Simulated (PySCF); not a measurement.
# Ethane, 1,2-dibromo- (C2H4Br2): geometry, electronic excitations

Wanted: the electronic excitations of Ethane, 1,2-dibromo- (C2H4Br2) (`BrCCBr`), by calculation.

The runs use PySCF 2.14.0, with density-fitted response routines of our own; the level of theory stands in each step. All values are computed, except where a source is named. Atoms are numbered from 0 throughout.

**1. The molecule as given**

8 atoms, charge 0, multiplicity 1; geometry from: MMFF94s.

Bonds of the start (Å): Br0–C1 1.95, C1–C2 1.51, C2–Br3 1.95, C1–H4 1.09, C1–H5 1.09, C2–H6 1.09, C2–H7 1.09.

**2. Relaxing the molecule at PBE0-D3(BJ)/def2-SVP**

The job: settings as JSON, then the geometry in Å.

```
{"job": {"xc": "PBE0", "basis": "def2-SVP", "d3": "d3bj", "grid": 1, "kind": "geom"}, "charge": 0, "multiplicity": 1}
Br     2.111938     0.869399    -0.359097
C      0.660495    -0.360932     0.055169
C     -0.660495     0.360932    -0.055168
Br    -2.111939    -0.869403     0.359082
H      0.847331    -0.735122     1.065965
H      0.742286    -1.190183    -0.653553
H     -0.742289     1.190177     0.653562
H     -0.847327     0.735132    -1.065961
```

**Question.** This job is followed by: TDDFT PBE0/aug-cc-pVDZ, vertical, gas phase, core orbitals frozen in the response; TDDFT PBE0/def2-TZVPD, vertical, gas phase, core orbitals frozen in the response. Predict these results of the whole session: point group; rotational constants (main isotopes); lowest singlet (PBE0/aug-cc-pVDZ); brightest single state of those computed; lowest triplet; range of the lowest singlet.

The runs gave:

| quantity | value |
| --- | --- |
| point group | C2h |
| rotational constants (main isotopes) | 28.56, 0.59, 0.59 GHz |
| lowest singlet (PBE0/aug-cc-pVDZ) | 5.99 eV (207 nm), f = 0.000 |
| brightest single state of those computed | state 8, 7.07 eV, f = 0.130 |
| lowest triplet | 5.37 eV |
| range of the lowest singlet | 5.99 to 6.00 eV |

What this shows: With PBE0/def2-SVP, its start was all but relaxed already: 5 steps gained 1.0 meV. The first singlet state (HOMO→LUMO 0.91) lies at 5.99 eV and is dark; of the 10 states computed, the strongest absorption comes from state 8 at 7.07 eV. The lowest triplet lies 0.62 eV below the lowest singlet (triplets in Tamm-Dancoff, singlets in full TDDFT). The dipole moment, 0.00 D, compares with 1.04 D measured; this conformer has none by symmetry, and the measured value comes from others.

**Sources of the measured values.**

NIST CCCBDB Release 22 (SRD 101), experimental dipoles reports, for the gas: dipole moment 1.04 D.

Wall-clock times with 8 atoms in the input: TDDFT PBE0/aug-cc-pVDZ, 12 s; TDDFT PBE0/def2-TZVPD, 21 s; PBE0-D3(BJ)/def2-SVP geometry optimisation, 22 s. They ran on one thread (processor not recorded). This isn't a like-for-like benchmark.
